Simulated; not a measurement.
# ThGeS (I4/mmm): the equilibrium volume

At what volume is ThGeS (I4/mmm) free of pressure?

Program: an electronic-structure code. Level of theory: DFT PBEsol, scalar-relativistic, plane waves, PAW. These are calculated values, not measurements.

## 1. The system as given

It takes space group I4/mmm (No. 139, tetragonal). Conventional cell: a = 4.061 Å, b = 4.061 Å, c = 17.660 Å, α = 90.00°, β = 90.00°, γ = 90.00°. Around Th (site symmetry 4mm) lie 5 S at 3.00 to 3.04 Å and 4 Ge at 3.19 Å. Ge (site symmetry mmm) is surrounded by 4 Ge at 2.87 Å and 4 Th at 3.19 Å. S (site symmetry 4mm) is surrounded by 5 Th at 3.00 to 3.04 Å.

As a file:

```xyz
6
Lattice="-2.0304 2.0304 8.8300 2.0304 -2.0304 8.8300 2.0304 2.0304 -8.8300" Properties=species:S:1:pos:R:3 pbc="T T T"
Th    0.0000    0.0000    2.4618
Th    0.0000    0.0000   15.1982
Ge    0.0000    2.0304    0.0000
Ge    2.0304    0.0000    0.0000
S     0.0000    0.0000    5.4976
S     0.0000    0.0000   12.1624
```

## 2. The first run (PBEsol, 6×6×6 mesh)

input.yaml reads:

```yaml
crystal:
  lattice:
    - [-2.0303917112, 2.0303917112, 8.8299963801]
    - [2.0303917112, -2.0303917112, 8.8299963801]
    - [2.0303917112, 2.0303917112, -8.8299963801]
  atoms:
    - { symbol: Th, position: [0.1394, 0.1394, 0.0] }
    - { symbol: Th, position: [0.8606, 0.8606, 0.0] }
    - { symbol: Ge, position: [0.5, 0.0, 0.5] }
    - { symbol: Ge, position: [0.0, 0.5, 0.5] }
    - { symbol: S, position: [0.3113, 0.3113, 0.0] }
    - { symbol: S, position: [0.6887, 0.6887, 0.0] }
basis:
  ecutwfc: 420
  ecutrho_ratio: 4
kpoints:
  mp_grid: { grid: [6, 6, 6] }
hamiltonian:
  xc: pbesol
scf:
  occupations: { method: gaussian, width: 0.05 }
output:
  forces: true
  stress: true
  eigenvalues: true
```

On the command line:

```
$ dft run input.yaml --threads 8 --pin off --max-ram 12288MiB --backend cpu --events-out ev --progress --plain --runs-dir out
```

The program printed (excerpt; [...] marks lines left out):

```text
Warning: RAYON_NUM_THREADS=8 ignored (pool sized by the plan → 8); use --threads N
[...]
Pseudopotentials: kind: paw
Pseudopotential: Th, paw, valence charge 12, recommended cutoff 420 eV (normal), Th.paw
Pseudopotential: Ge, paw, valence charge 14, recommended cutoff 420 eV (normal), Ge.paw
Pseudopotential: S, paw, valence charge 6, recommended cutoff 420 eV (normal), S.paw
Functional definition: PBEsol
[...]
Crystal: 6 atoms, lattice volume = 145.606 Å³
Basis set: ecut = 420 eV, 2873 PW (Γ), FFT grids on a1+a3, a2+a3, a3, exchange–correlation on 60×60×128 points (8 copies of the dense FFT grid, shifted against one another)
Bands: 39, of which v1, the nominal top of the filled ones, is band 32 counted from 1 (31 counted from 0)
[...]
SCF converged after 8 iterations
Free energy (F): -36397.372732 eV
[...]
E sigma→0 (E₀):  -36397.371675 eV
Entropy (-TS):   -0.002114 eV (-0.352 meV/atom)
Fermi energy:    11.410146 eV
[...]
--- Forces (eV/Å), atoms counted from 1 ---
  atom   1  Th     0.00000000    -0.00000000    -0.01053243
  atom   2  Th     0.00000000     0.00000000     0.01053243
  atom   3  Ge     0.00000000     0.00000000     0.00000000
  atom   4  Ge     0.00000000     0.00000000     0.00000000
  atom   5  S      0.00000000    -0.00000000     0.13992887
  atom   6  S      0.00000000     0.00000000    -0.13992887
[...]
--- Stress (GPa, compression-positive) ---
       -9.582218       0.000000      -0.000000
        0.000000      -9.582218       0.000000
       -0.000000      -0.000000     -10.030633
  P = ⅓ Tr σ = -9.7317 GPa (-97.317 kbar)
--- Band table (eV; the first three rows and the last of 30) ---
[...]
```

It took 2 s on 8 threads of Arm Neoverse V1, shared host; peak memory 0.71 GiB.

Result: volume 24.268 Å³/atom, pressure -9.73 GPa, a metal on this mesh.

## 3. Shape and atoms relaxed at this volume (PBEsol, 6×6×6 mesh)

Changes to input.yaml since step 2:

```diff
@@ -25 +25,5 @@
   eigenvalues: true
+relax:
+  f_tol: 0.04
+  max_steps: 40
+  cell: { stress_tol: 0.4, fix: [volume] }
```

On the command line:

```
$ dft run input.yaml --threads 8 --pin off --max-ram 12288MiB --backend cpu --events-out ev --progress --plain --runs-dir out
```

The program printed:

```text
Warning: RAYON_NUM_THREADS=8 ignored (pool sized by the plan → 8); use --threads N
basis.fft_grid_basis auto: the FFT boxes are laid along the combinations [[1, 0, 1], [0, 1, 1], [0, 0, 1]] of the cell's own vectors, 4.061, 4.061 and 9.285 Å long. The dense box has 30×30×64 points. Along the cell's own vectors, as sized, it would have 64×64×64, 4.55 times as many. Of the 16 symmetry operations that the crystal satisfies within crystal.symmetry.tolerance (time reversal apart; of a slab, those that keep its plane) the dense box along the cell's own vectors carries 16, and the one as laid loses 12 of those. basis.fft_grid_basis: typed keeps the cell's own vectors: state it where this run's energies or levels are differenced outside the engine with another run's, or held beside a run that keeps those vectors.
Engine: dft, aarch64-unknown-linux-gnu
Pseudopotentials: kind: paw
Pseudopotential: Th, paw, valence charge 12, recommended cutoff 420 eV (normal), Th.paw
Pseudopotential: Ge, paw, valence charge 14, recommended cutoff 420 eV (normal), Ge.paw
Pseudopotential: S, paw, valence charge 6, recommended cutoff 420 eV (normal), S.paw
Functional definition: PBEsol
  exchange = pbesol_x
  correlation = pbesol_c
Crystal: 6 atoms, lattice volume = 145.606 Å³
Basis set: ecut = 420 eV, 2873 PW (Γ), FFT grids on a1+a3, a2+a3, a3, exchange–correlation on 60×60×128 points (8 copies of the dense FFT grid, shifted against one another)
Bands: 39, of which v1, the nominal top of the filled ones, is band 32 counted from 1 (31 counted from 0)
Symmetry: 16 space group operations
Space group: I4/mmm (ITA 139), of the structure as read, at distance tolerance 5.3e-5 Å
k-points: 30 of 216
Non-local potential: Th, projectors of the file, l = 0: 3, l = 1: 2, l = 2: 2, l = 3: 3
Non-local potential: Ge, projectors of the file, l = 0: 2, l = 1: 2, l = 2: 3, l = 3: 1
Non-local potential: S, projectors of the file, l = 0: 2, l = 1: 2, l = 2: 2
PAW form: soft (Blöchl's): semilocal exchange-correlation on the pseudo side does not see the compensation charge
PAW frozen core: Th, regenerated for the run's functional, and the local potential with it (the file was generated under x = pbe(κ = 0.804, μ = 0.2195149727645171), c = pbe(β = 0.06672455060314922))
PAW frozen core: Ge, regenerated for the run's functional, and the local potential with it (the file was generated under x = pbe(κ = 0.804, μ = 0.2195149727645171), c = pbe(β = 0.06672455060314922))
PAW frozen core: S, regenerated for the run's functional, and the local potential with it (the file was generated under x = pbe(κ = 0.804, μ = 0.2195149727645171), c = pbe(β = 0.06672455060314922))
PAW one-centre angular grid: Th, 590 points (default); XC on 64 Gauss nodes
PAW one-centre angular grid: Ge, 590 points (default); XC on 64 Gauss nodes
PAW one-centre angular grid: S, 110 points (default); XC on 64 Gauss nodes
Initial density: superposition of atomic densities (neutral atoms: chi_scale 0, normalization atom), corrected by the library's trained network
Initial wavefunctions: pseudopotential atomic-orbital guess
Functional: x = pbesol(κ = 0.804, μ = 0.12345679012345678), c = pbesol(β = 0.046)
SCF iter   1: F=—  HF=-36397.380282 eV  |F-HF|=—  |Δ(HF+E_count)|=         —  Δρ=6.65e-3  dr2=6.19e-2  ethr=1.77e-3  ⟨swp⟩=6.1  Hψ=4774  notcnv=0  defer=1
preconditioner: auto → Resta (q_TF=auto, 2.379 Å⁻¹)  ε∞=4.6  [insulator: Δε(μ)=0.066 eV  Ē_g=10.232 eV  σ=0.050 eV  W_gap=0.64  n_scr=42 (ndim 8)  ℏωp=19.5 eV  f_vac=0.000  D(μ)=1.85/eV (n_scr^D=4)  ε∞_Penn≈4.6]
SCF iter   2: F=—  HF=-36397.370903 eV  |F-HF|=—  |Δ(HF+E_count)|=   9.38e-3  Δρ=3.16e-3  dr2=8.39e-3  ethr=9.67e-5  ⟨swp⟩=2.1  Hψ=1868  notcnv=0  defer=15
SCF iter   3: F=—  HF=-36397.372454 eV  |F-HF|=—  |Δ(HF+E_count)|=   1.55e-3  Δρ=1.02e-3  dr2=8.43e-4  ethr=1.31e-5  ⟨swp⟩=2.1  Hψ=1620  notcnv=0  defer=15
SCF iter   4: F=—  HF=-36397.372744 eV  |F-HF|=—  |Δ(HF+E_count)|=   2.91e-4  Δρ=1.50e-4  dr2=3.36e-5  ethr=1.32e-6  ⟨swp⟩=2.5  Hψ=1859  notcnv=0  defer=15
SCF iter   5: F=—  HF=-36397.372735 eV  |F-HF|=—  |Δ(HF+E_count)|=   9.09e-6  Δρ=6.26e-5  dr2=1.18e-5  ethr=5.25e-8  ⟨swp⟩=2.0  Hψ=2025  notcnv=0  defer=19
SCF iter   6: F=—  HF=-36397.372732 eV  |F-HF|=—  |Δ(HF+E_count)|=   3.44e-6  Δρ=2.38e-5  dr2=9.77e-7  ethr=1.85e-8  ⟨swp⟩=2.0  Hψ=2022  notcnv=0  defer=19
SCF iter   7: F=—  HF=-36397.372732 eV  |F-HF|=—  |Δ(HF+E_count)|=   2.70e-7  Δρ=6.87e-6  dr2=1.23e-7  ethr=1.53e-9  ⟨swp⟩=2.0  Hψ=1483  notcnv=0  defer=21
SCF iter   8: F=-36397.372732 eV  HF=-36397.372732 eV  |F-HF|=2.04e-9  |Δ(HF+E_count)|=   1.72e-8  Δρ=1.83e-6  dr2=4.32e-9  ethr=1.56e-10  ⟨swp⟩=12.0  Hψ=4981  notcnv=0
SCF 1 converged in 8 iterations: F = -36397.372732 eV  dr2 = 4.32e-9
relax step   1: F+E_penalty+E_count = -36397.37273218 eV  Δ(F+E_penalty+E_count) = +0.000e0 eV  max|allowed force component| = 1.399e-1 eV/Å  Δτ_max = 0.0000 Å  P = -9.732 GPa  Ω = 145.606 Å³  fix = [volume]  reactions: volume -9.732 GPa  (8 SCF iters, dr2 threshold 1.00e-7 eV, accepted)
[... 12 lines left out ...]
relax step   2: F+E_penalty+E_count = -36397.36982448 eV  Δ(F+E_penalty+E_count) = +2.908e-3 eV  max|allowed force component| = 1.426e-1 eV/Å  Δτ_max = 0.0600 Å  P = -9.748 GPa  Ω = 145.606 Å³  energy of the carried Pulay correction = -2.496e-18 eV  fix = [volume]  (6 SCF iters, dr2 threshold 6.00e-7 eV, rejected (line search))
[... 10 lines left out ...]
relax step   3: F+E_penalty+E_count = -36397.37751178 eV  Δ(F+E_penalty+E_count) = -4.780e-3 eV  max|allowed force component| = 4.253e-3 eV/Å  Δτ_max = 0.0296 Å  P = -9.727 GPa  Ω = 145.606 Å³  energy of the carried Pulay correction = +4.992e-18 eV  fix = [volume]  reactions: volume -9.727 GPa  (7 SCF iters, accepted)
[... 7 lines left out ...]
relax step   4: F+E_penalty+E_count = -36397.37751556 eV  Δ(F+E_penalty+E_count) = -3.778e-6 eV  max|allowed force component| = 4.261e-3 eV/Å  Δτ_max = 0.0000 Å  P = -9.727 GPa  Ω = 145.606 Å³  fix = [volume]  reactions: volume -9.727 GPa  stress off target by 3.80e-2 GPa on what of the cell is left free  SCF on the basis re-selected at this cell (its energy is not comparable with the rows above)  (3 SCF iters)
basis re-selected at this cell: Δ(F+E_penalty+E_count) = -3.778e-6 eV, ΔP = +0.000 GPa vs the last step (what re-selecting the basis moved, of the pressure what is left beyond the Pulay correction that the steps carried, after the strain that the cell walked since its last selection, with what the two solves' SCF thresholds leave and, on support functions, any second-order correction that the steps lacked; it is no measure of the basis error at this ecutwfc). This SCF's stress stands 3.80e-2 GPa from its target on what of the cell is left free (relax.cell.stress_tol is 4.00e-1 GPa) and its largest allowed force component is 4.26e-3 eV/Å (relax.f_tol is 4.00e-2 eV/Å): within both
SCF converged after 3 iterations
Free energy (F): -36397.377516 eV
Harris-Foulkes:  -36397.377516 eV  (|F-HF|=8.73e-11)
Internal energy: -36397.375257 eV  (E = F + TS)
E sigma→0 (E₀):  -36397.376386 eV
Entropy (-TS):   -0.002258 eV (-0.376 meV/atom)
Fermi energy:    11.406414 eV
--- Per-component energies (eV) ---
  E_band       = -260.383306
  E_kinetic    = 879.129831
  E_local      = -6567.546228  (includes V_loc(G=0)·N_el)
  E_nonlocal   = 1212.693827
  E_hartree    = 2800.277076
  E_xc         = -1112.885330
  E_vxc        = -658.097716  (∫ρ·V_xc dr)
  E_paw        = -28871.499569  (= ΣΔE_a)
  E_vpaw       = -727.117378  (= ΣTr[D̂ρ^β])
  E_aug_tail   = 0.000551  (compensation charges beyond the density's cutoff)
  E_ewald      = -4739.779844
  E_core_change = 2.234428  (= ΣΔE_core)
  E_smearing   = -0.002258  (= −TS)
  E_closure    = 0.000000  (closes the sum)
  Σ components = -36397.377516   (vs F -36397.377516, Δ=0.00e0)
--- Forces (eV/Å), atoms counted from 1 ---
  atom   1  Th    -0.00000000     0.00000000    -0.00426094
  atom   2  Th     0.00000000     0.00000000     0.00426094
  atom   3  Ge    -0.00000000     0.00000000    -0.00000000
  atom   4  Ge     0.00000000    -0.00000000    -0.00000000
  atom   5  S      0.00000000     0.00000000     0.00252177
  atom   6  S     -0.00000000     0.00000000    -0.00252177
  max |Σ_I F_I| component: 3.04e-18 eV/Å
--- Stress (GPa, compression-positive) ---
       -9.746366      -0.000000       0.000000
       -0.000000      -9.746366      -0.000000
        0.000000      -0.000000      -9.689322
  P = ⅓ Tr σ = -9.7274 GPa (-97.274 kbar)
--- Band table (eV; the first three rows and the last of 30) ---
  k-point 0: bands = ["-28.5656", "-28.5616", "-12.5803", "-12.5339", "-12.4416", "-12.4165", "-12.4165", "-12.3961", "-12.3857", "-12.3723", "-12.3723", "-12.3219", "-6.7745", "-6.4381", "-6.2757", "-6.2757", "-6.2601", "-6.2601", "-1.9241", "-1.4918", "1.6014", "6.8118", "7.0007", "7.2407", "7.9328", "7.9328", "8.8582", "8.8582", "9.6069", "9.6069", "9.6337", "11.0003", "11.2892", "12.0603", "12.5469", "12.8624", "12.8624", "12.9795", "13.2536"]
[... 3 lines left out ...]
--- Relaxed structure (3 steps of the walk, 2 accepted, 1 SCFs on fresh bases) ---
  F+E_penalty+E_count = -36397.37751556 eV   max|allowed force component| = 4.261e-3 eV/Å   (the final SCF, on the basis selected at the relaxed cell)
  cell:  # Å, volume = 145.6063 Å³
    - [-2.0336152319571736, 2.0336152319571736, 8.802025388318985]
    - [2.0336152319571736, -2.0336152319571736, 8.802025388318985]
    - [2.0336152319571736, 2.0336152319571736, -8.802025388318985]
  atoms:
    - { symbol: Th, position: [0.13927421553323774, 0.13927421553323774, 1.6446447387988293e-35] }
    - { symbol: Th, position: [0.8607257844667622, 0.8607257844667622, 8.851622907041457e-37] }
    - { symbol: Ge, position: [0.49999999999999994, -1.893280477501233e-36, 0.49999999999999994] }
    - { symbol: Ge, position: [-3.6610659582368604e-36, 0.49999999999999994, 0.49999999999999994] }
    - { symbol: S, position: [0.31297500458255056, 0.31297500458255056, -5.606582760558695e-36] }
    - { symbol: S, position: [0.6870249954174493, 0.6870249954174493, -2.9987470322531837e-36] }
```

It took 8.2 s on 8 threads of Arm Neoverse V1, shared host; peak memory 0.74 GiB.

The steps of the relaxation:

```
step  energy from step 1 (meV/atom)  largest force component (eV/Å)  pressure (GPa)  volume (Å³/atom)
   1                            0.0                           0.140           -9.73            24.268
   2                            0.5                           0.143           -9.75            24.268
   3                           -0.8                           0.004           -9.73            24.268
   4                           -0.8                           0.004           -9.73            24.268
```

Step 1 is the start. Step 2 was tried and not accepted. Step 4 repeats the geometry before it on a plane-wave basis chosen anew for the final cell, which leaves the energy as it was. The run keeps the 16 symmetry operations that it found, so it can't reach a distortion that breaks them.

Result: volume 24.268 Å³/atom, pressure -9.73 GPa, metallic.

(Continued in part 2 of 3.)
